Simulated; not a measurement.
**BiPt: LAPW beside PAW**

The same cell of BiPt is computed with LAPW, all electrons, PAW on the default files and datasets made for this crystal, to set the results side by side.

Method: DFT PBE, scalar-relativistic.

### Step 1. The system as given

The structure is hexagonal, space group P6_3/mmc (No. 194). Conventional cell: a = 4.315 Å, b = 4.315 Å, c = 5.490 Å, α = 90.00°, β = 90.00°, γ = 120.00°. Bi (site symmetry -6m2) is surrounded by 6 Pt at 2.84 Å. Pt (site symmetry -3m) has 2 Pt at 2.75 Å and 6 Bi at 2.84 Å as nearest neighbours.

As a file:

```
Bi Pt
1.0
     4.31500    0.00000    0.00000
    -2.15750    3.73690    0.00000
     0.00000    0.00000    5.49000
Bi Pt
2 2
Direct
  0.33333 0.66667 0.25000
  0.66667 0.33333 0.75000
  0.00000 0.00000 0.00000
  0.00000 0.00000 0.50000
```

The cell comes from a crystallographic database entry that wasn't checked; take it as a given geometry, which may be far from equilibrium.

Atoms are numbered in the order of the input: Bi1, Bi2, Pt3, Pt4.

### Step 2. LAPW, all electrons

Input file input.yaml:

```yaml
crystal:
  lattice:
    - [4.3150001657, 0.0, 0.0]
    - [-2.1575000829, 3.7368997608, 0.0]
    - [0.0, 0.0, 5.49]
  atoms:
    - { symbol: Bi, position: [0.3333333333, 0.6666666667, 0.25] }
    - { symbol: Bi, position: [0.6666666667, 0.3333333333, 0.75] }
    - { symbol: Pt, position: [0.0, 0.0, 0.0] }
    - { symbol: Pt, position: [0.0, 0.0, 0.5] }
kpoints:
  mp_grid: { grid: [10, 10, 7] }
  band_path:
    path:
      - [0.0, 0.0, 0.0]
      - [0.5, 0.0, 0.0]
      - [0.3333333333, 0.3333333333, 0.0]
      - [0.0, 0.0, 0.0]
      - [0.0, 0.0, 0.5]
      - [0.5, 0.0, 0.5]
      - [0.3333333333, 0.3333333333, 0.5]
      - [0.0, 0.0, 0.5]
      - [0.5, 0.0, 0.5]
    npoints: 8
scf:
  occupations: { method: fermi_dirac, width: 0.05 }
hamiltonian:
  xc: pbe
  pseudopotentials: { kind: all_electron, lapw: { basis_error: 0.0005 } }
output:
  forces: true
  stress: true
  eigenvalues: true
  fatbands: true
  populations: true
  dos: { projected: true, de: 0.2, e_range: [-14, 8] }
```

Standard output:

```text
Bi: projections on atomic orbitals take those of the free atom 1s2 2s2 2p6 3s2 3p6 3d10 4s2 4p6 4d10 4f14 5s2 5p6 5d10 6s2 6p3, of charge +0.00 (hamiltonian.pseudopotentials.projection_atoms)
Pt: projections on atomic orbitals take those of the free atom 1s2 2s2 2p6 3s2 3p6 3d10 4s2 4p6 4d10 4f14 5s2 5p6 5d9 6s1, of charge +0.00 (hamiltonian.pseudopotentials.projection_atoms)
LAPW: plane waves up to 8.836 Å⁻¹, error target 5.0e-4 eV per atom; small_component_spin mean_spin; Pt in spheres of 1.372 Å, 42 of its electrons in bands, Dirac shells []; Bi in spheres of 1.380 Å, 47 of its electrons in bands, Dirac shells []
Engine: dft
Pseudopotentials: kind: all_electron
Pseudopotential: Bi, LAPW, valence charge 47, Koelling and Harmon's equation, gaussian nucleus
Pseudopotential: Pt, LAPW, valence charge 42, Koelling and Harmon's equation, gaussian nucleus
Functional definition: PBE
  parameter kappa = 0.804
  parameter beta = 0.06672455060314922
  exchange = pbe_x(kappa = kappa, mu = beta*pi^2/3)
  correlation = pbe_c(beta = beta)
Crystal: 4 atoms, lattice volume = 88.525 Å³
Basis set: ecut = 297.46495678022535 eV, 1023 PW (Γ), exchange–correlation at level 2
Bands: 107, of which v1, the nominal top of the filled ones, is band 89 counted from 1 (88 counted from 0)
Symmetry: 24 space group operations
Space group: P63/mmc (ITA 194), of the structure as read, at distance tolerance 4.5e-5 Å
k-points: 56 of 700
Non-local potential: Bi, projectors of the file, none
Non-local potential: Pt, projectors of the file, none
Initial density: superposition of atomic densities (chi_scale 0.1, normalization cell, long waves kept (reshape's long-wave potential 0.00 eV rms))
Initial wavefunctions: plane waves of lowest kinetic energy (no species holds an atomic orbital)
Functional: x = pbe(κ = 0.804, μ = 0.2195149727645171), c = pbe(β = 0.06672455060314922)
iter 1 solved again at ethr=1.16e-4 eV; its pass at ethr=1.00e-1 eV (dr2=2.06e-1 eV) is discarded
SCF iter   1: F=—  HF=-2173327.854621 eV  |F-HF|=—  |Δ(HF+E_count)|=         —  Δρ=1.85e-2  dr2=2.06e-1  ethr=1.16e-4  ⟨swp⟩=3.0  Hψ=36189  notcnv=0
preconditioner: auto → LDOS  [metal: Δε(μ)=0.017 eV  Ē_g=20.472 eV  σ=0.050 eV  W_gap=0.08  n_scr=40 (ndim 8)  ℏωp=27.9 eV  f_vac=0.145  D(μ)=1.67/eV (n_scr^D=8)  β→1.0]
SCF iter   2: F=—  HF=-2173327.771970 eV  |F-HF|=—  |Δ(HF+E_count)|=   8.27e-2  Δρ=5.95e-3  dr2=5.54e-2  ethr=1.16e-4  ⟨swp⟩=3.0  Hψ=18540  notcnv=0
iter 3 solved again at ethr=2.00e-6 eV; its pass at ethr=3.11e-5 eV (dr2=3.56e-3 eV) is discarded
SCF iter   3: F=—  HF=-2173327.556435 eV  |F-HF|=—  |Δ(HF+E_count)|=   2.16e-1  Δρ=2.49e-3  dr2=3.56e-3  ethr=2.00e-6  ⟨swp⟩=2.0  Hψ=30709  notcnv=0
SCF iter   4: F=—  HF=-2173327.543701 eV  |F-HF|=—  |Δ(HF+E_count)|=         —  Δρ=8.12e-4  dr2=3.80e-4  ethr=2.00e-6  ⟨swp⟩=2.0  Hψ=17303  notcnv=0
the basis was enlarged: its passes take 836.7 KiB over the memory plan, 1 of 1 planned eigensolver slots
SCF iter   5: F=—  HF=-2173327.543274 eV  |F-HF|=—  |Δ(HF+E_count)|=   4.26e-4  Δρ=2.25e-4  dr2=3.17e-5  ethr=2.13e-7  ⟨swp⟩=2.2  Hψ=17317  notcnv=0
SCF iter   6: F=—  HF=-2173327.543316 eV  |F-HF|=—  |Δ(HF+E_count)|=   4.19e-5  Δρ=3.00e-5  dr2=6.92e-7  ethr=1.78e-8  ⟨swp⟩=3.0  Hψ=18031  notcnv=0
SCF iter   7: F=—  HF=-2173327.543314 eV  |F-HF|=—  |Δ(HF+E_count)|=   2.62e-6  Δρ=1.24e-5  dr2=1.42e-7  ethr=3.89e-10  ⟨swp⟩=3.0  Hψ=17825  notcnv=0
SCF iter   8: F=-2173327.543314 eV  HF=-2173327.543314 eV  |F-HF|=4.19e-9  |Δ(HF+E_count)|=   1.57e-7  Δρ=2.34e-6  dr2=6.36e-9  ethr=7.99e-11  ⟨swp⟩=3.0  Hψ=18033  notcnv=0
SCF 1 converged in 8 iterations: F = -2173327.543314 eV  dr2 = 6.36e-9
NSCF: frozen V_eff on 65 k-points
SCF converged after 8 iterations
Free energy (F): -2173327.543314 eV
Harris-Foulkes:  -2173327.543314 eV  (|F-HF|=4.19e-9)
Internal energy: -2173327.529237 eV  (E = F + TS)
E sigma→0 (E₀):  -2173327.536276 eV
Entropy (-TS):   -0.014077 eV (-3.519 meV/atom)
Fermi energy:    21.138588 eV
--- Per-component energies (eV) ---
  E_band       = -20167.779800
  E_kinetic    = 2493857.816830
  E_xc         = -41004.108356
  E_electrostatic = -4626181.237712  (all electrons and nuclei)
  E_smearing   = -0.014077  (= −TS)
  E_closure    = 0.000000  (closes the sum)
  E_atoms      = -2173306.649467  (free atoms, spherical and without spin; not in F)
  Σ components = -2173327.543314   (vs F -2173327.543314, Δ=0.00e0)
  Basis errors (estimates in eV, not in F): energy 1.7e-4 per atom: plane waves 1.5e-4 (8.4e-5 summed), levels above the bands 3.0e-124, relativity 1.8e-8, radial functions 2.0e-5, core shells 1.4e-7; eigenvalues (radial functions only) 1.8e-6; not estimated: angular momenta, meshes, grids; target (lapw.basis_error) 5.0e-4; muffin-tin radii Pt 1.372 Å, Bi 1.380 Å
--- Forces (eV/Å), atoms counted from 1 ---
  atom   1  Bi    -0.00000000     0.00000000    -0.00000000
  atom   2  Bi    -0.00000000    -0.00000000     0.00000000
  atom   3  Pt     0.00000000     0.00000000    -0.00000000
  atom   4  Pt     0.00000000     0.00000000     0.00000000
  max |Σ_I F_I| component: 4.05e-18 eV/Å
--- Stress (GPa, compression-positive) ---
        8.492270       0.000000       0.000000
        0.000000       8.492270      -0.000000
        0.000000      -0.000000       8.023481
  P = ⅓ Tr σ = 8.3360 GPa (83.360 kbar)
--- Band table (eV; the first three rows and the last of 56) ---
  k-point 0: bands = ["-404.1277", "-404.1277", "-404.1277", "-404.1277", "-404.1275", "-404.1275", "-404.1272", "-404.1272", "-404.1272", "-404.1272", "-282.0012", "-282.0012", "-281.9992", "-281.9992", "-281.9992", "-281.9992", "-281.9618", "-281.9618", "-281.9618", "-281.9618", "-132.2079", "-132.2079", "-127.3156", "-127.3156", "-127.3156", "-127.3156", "-127.3154", "-127.3154", "-127.3152", "-127.3152", "-127.3152", "-127.3152", "-127.3150", "-127.3150", "-127.3150", "-127.3150", "-77.2275", "-77.2143", "-70.4745", "-70.4741", "-70.4694", "-70.4694", "-70.4693", "-70.4693", "-45.7551", "-45.7532", "-45.7287", "-45.7287", "-45.7276", "-45.7276", "-45.7239", "-45.7238", "-45.7069", "-45.7057", "-45.7044", "-45.7044", "-45.7040", "-45.7040", "-31.6907", "-31.4685", "-31.4685", "-31.4412", "-31.4412", "-31.4070", "-1.9294", "-1.9294", "-1.8913", "-1.8913", "-1.8817", "-1.8795", "-1.8795", "-1.8573", "-1.8346", "-1.8346", "7.7273", "10.8992", "14.8406", "15.6424", "15.7164", "15.7164", "17.1321", "17.1321", "18.1255", "18.1255", "19.3904", "19.3904", "21.4136", "21.4136", "22.1902", "23.1009", "23.4238", "24.0346", "24.6740", "24.6740", "26.8664", "26.8664", "28.8023", "28.8595", "28.8595", "29.4643", "30.5951", "31.8656", "32.0276", "32.0276", "33.6743", "33.6743", "36.0155"]
  k-point 1: bands = ["-404.1277", "-404.1277", "-404.1277", "-404.1277", "-404.1275", "-404.1275", "-404.1272", "-404.1272", "-404.1272", "-404.1272", "-282.0012", "-282.0012", "-281.9992", "-281.9992", "-281.9992", "-281.9992", "-281.9618", "-281.9618", "-281.9618", "-281.9618", "-132.2079", "-132.2079", "-127.3156", "-127.3156", "-127.3156", "-127.3156", "-127.3154", "-127.3154", "-127.3152", "-127.3152", "-127.3152", "-127.3152", "-127.3150", "-127.3150", "-127.3150", "-127.3150", "-77.2268", "-77.2150", "-70.4745", "-70.4741", "-70.4694", "-70.4694", "-70.4693", "-70.4693", "-45.7550", "-45.7533", "-45.7287", "-45.7287", "-45.7277", "-45.7277", "-45.7239", "-45.7239", "-45.7068", "-45.7058", "-45.7043", "-45.7043", "-45.7040", "-45.7040", "-31.6768", "-31.4672", "-31.4672", "-31.4425", "-31.4425", "-31.4213", "-1.9273", "-1.9273", "-1.8929", "-1.8929", "-1.8803", "-1.8776", "-1.8776", "-1.8583", "-1.8372", "-1.8372", "7.8264", "10.5899", "15.2426", "15.8050", "15.8050", "15.8089", "17.2042", "17.2042", "17.9660", "17.9660", "19.1208", "19.1208", "21.4741", "21.7752", "21.7752", "22.2420", "24.0183", "24.6002", "24.6002", "24.6562", "26.9118", "26.9118", "28.0104", "28.6339", "28.6339", "29.6735", "31.1742", "31.8692", "32.2244", "32.2244", "33.9826", "33.9826", "37.0899"]
  k-point 2: bands = ["-404.1277", "-404.1277", "-404.1277", "-404.1277", "-404.1275", "-404.1275", "-404.1272", "-404.1272", "-404.1272", "-404.1272", "-282.0012", "-282.0012", "-281.9992", "-281.9992", "-281.9992", "-281.9992", "-281.9618", "-281.9618", "-281.9618", "-281.9618", "-132.2079", "-132.2079", "-127.3156", "-127.3156", "-127.3156", "-127.3156", "-127.3154", "-127.3154", "-127.3152", "-127.3152", "-127.3152", "-127.3152", "-127.3150", "-127.3150", "-127.3150", "-127.3150", "-77.2250", "-77.2168", "-70.4744", "-70.4741", "-70.4694", "-70.4694", "-70.4693", "-70.4693", "-45.7547", "-45.7536", "-45.7285", "-45.7285", "-45.7278", "-45.7278", "-45.7239", "-45.7239", "-45.7067", "-45.7060", "-45.7043", "-45.7043", "-45.7041", "-45.7041", "-31.6380", "-31.4634", "-31.4634", "-31.4612", "-31.4463", "-31.4463", "-1.9213", "-1.9213", "-1.8975", "-1.8975", "-1.8765", "-1.8721", "-1.8721", "-1.8612", "-1.8442", "-1.8442", "8.1188", "9.9229", "16.0646", "16.0646", "16.1447", "16.2777", "17.4139", "17.4139", "17.5399", "17.5399", "18.6321", "18.6321", "20.3332", "20.9751", "22.5082", "22.5082", "24.3598", "24.3598", "24.9586", "25.3172", "27.0467", "27.0467", "27.1199", "28.1395", "28.1395", "28.9181", "31.5273", "32.7961", "32.7961", "33.9818", "34.6053", "34.6053", "37.4709"]
  k-point 55: bands = ["-404.1277", "-404.1277", "-404.1277", "-404.1277", "-404.1275", "-404.1275", "-404.1272", "-404.1272", "-404.1272", "-404.1272", "-282.0012", "-282.0012", "-281.9992", "-281.9992", "-281.9992", "-281.9992", "-281.9618", "-281.9618", "-281.9618", "-281.9618", "-132.2079", "-132.2079", "-127.3156", "-127.3156", "-127.3156", "-127.3156", "-127.3154", "-127.3154", "-127.3152", "-127.3152", "-127.3152", "-127.3152", "-127.3150", "-127.3150", "-127.3150", "-127.3150", "-77.2224", "-77.2194", "-70.4743", "-70.4743", "-70.4694", "-70.4694", "-70.4694", "-70.4693", "-45.7543", "-45.7539", "-45.7283", "-45.7283", "-45.7280", "-45.7280", "-45.7239", "-45.7239", "-45.7064", "-45.7062", "-45.7042", "-45.7042", "-45.7042", "-45.7042", "-31.5813", "-31.5183", "-31.4588", "-31.4586", "-31.4527", "-31.4525", "-1.9052", "-1.9028", "-1.9006", "-1.8814", "-1.8799", "-1.8751", "-1.8696", "-1.8677", "-1.8394", "-1.8392", "9.8224", "9.8712", "15.2433", "15.6703", "15.8795", "16.3820", "17.0924", "17.2331", "17.5812", "18.0579", "18.0650", "18.1791", "18.9400", "19.0165", "19.6057", "19.8070", "24.8727", "25.6036", "26.6170", "26.6914", "27.5507", "28.1229", "29.6424", "30.0542", "30.2419", "31.1674", "32.0250", "32.3054", "35.6258", "36.0711", "36.3836", "36.9048", "37.0289"]
--- Löwdin populations: 4 sites ---
  site symbol       q [e]
     0     Bi     82.9560
     1     Bi     82.9560
     2     Pt     77.8993
     3     Pt     77.8993
  spilling = 0.000899 (of n_electrons = 322.000000)
```

Wall time 3.4 min (1 thread, shared host).

In short: pressure 8.34 GPa; no gap.

Levels at the path's labelled points, in eV from the Fermi level:

| point | band 85 | band 86 | band 87 | band 88 | band 89 | band 90 | band 91 |
| --- | --- | --- | --- | --- | --- | --- | --- |
| Γ | -1.75 | -1.75 | 0.28 | 0.28 | 1.05 | 1.96 | 2.29 |
| M | -2.65 | -2.65 | -2.37 | -1.86 | -1.72 | -1.37 | 2.21 |
| K | -2.37 | -1.80 | -1.80 | -1.62 | -0.22 | -0.22 | 0.38 |
| Γ | -1.75 | -1.75 | 0.28 | 0.28 | 1.05 | 1.96 | 2.29 |
| A | -3.20 | -3.20 | -1.65 | -1.65 | 2.48 | 2.48 | 2.48 |
| L | -2.92 | -2.92 | -2.77 | -2.77 | 0.65 | 0.65 | 1.27 |
| H | -3.09 | -3.09 | -2.12 | -2.12 | -1.56 | -1.56 | 4.63 |
| A | -3.20 | -3.20 | -1.65 | -1.65 | 2.48 | 2.48 | 2.48 |
| L | -2.92 | -2.92 | -2.77 | -2.77 | 0.65 | 0.65 | 1.27 |

States per cell, counted by energy window (eV from the Fermi level, on a grid of 0.20 eV):

| from | to | total | Pt 5d | Bi 6p | Pt 6s |
| --- | --- | --- | --- | --- | --- |
| -10 | -9 | 0.00 | 0.00 | 0.00 | 0.00 |
| -9 | -8 | 0.00 | 0.00 | 0.00 | 0.00 |
| -8 | -7 | 0.03 | 0.01 | 0.01 | 0.01 |
| -7 | -6 | 1.05 | 0.28 | 0.43 | 0.28 |
| -6 | -5 | 3.47 | 1.73 | 1.35 | 0.29 |
| -5 | -4 | 4.60 | 3.25 | 1.12 | 0.16 |
| -4 | -3 | 5.63 | 4.46 | 0.90 | 0.13 |
| -3 | -2 | 5.64 | 4.70 | 0.60 | 0.14 |
| -2 | -1 | 3.46 | 2.52 | 0.60 | 0.13 |
| -1 | 0 | 1.92 | 0.82 | 0.80 | 0.09 |
| 0 | 1 | 1.83 | 0.62 | 0.95 | 0.06 |
| 1 | 2 | 1.63 | 0.34 | 0.97 | 0.11 |
| 2 | 3 | 1.61 | 0.29 | 0.93 | 0.17 |
| 3 | 4 | 1.39 | 0.19 | 0.79 | 0.20 |
| 4 | 5 | 2.98 | 0.22 | 1.20 | 0.85 |

(Continued in part 2 of 2.)
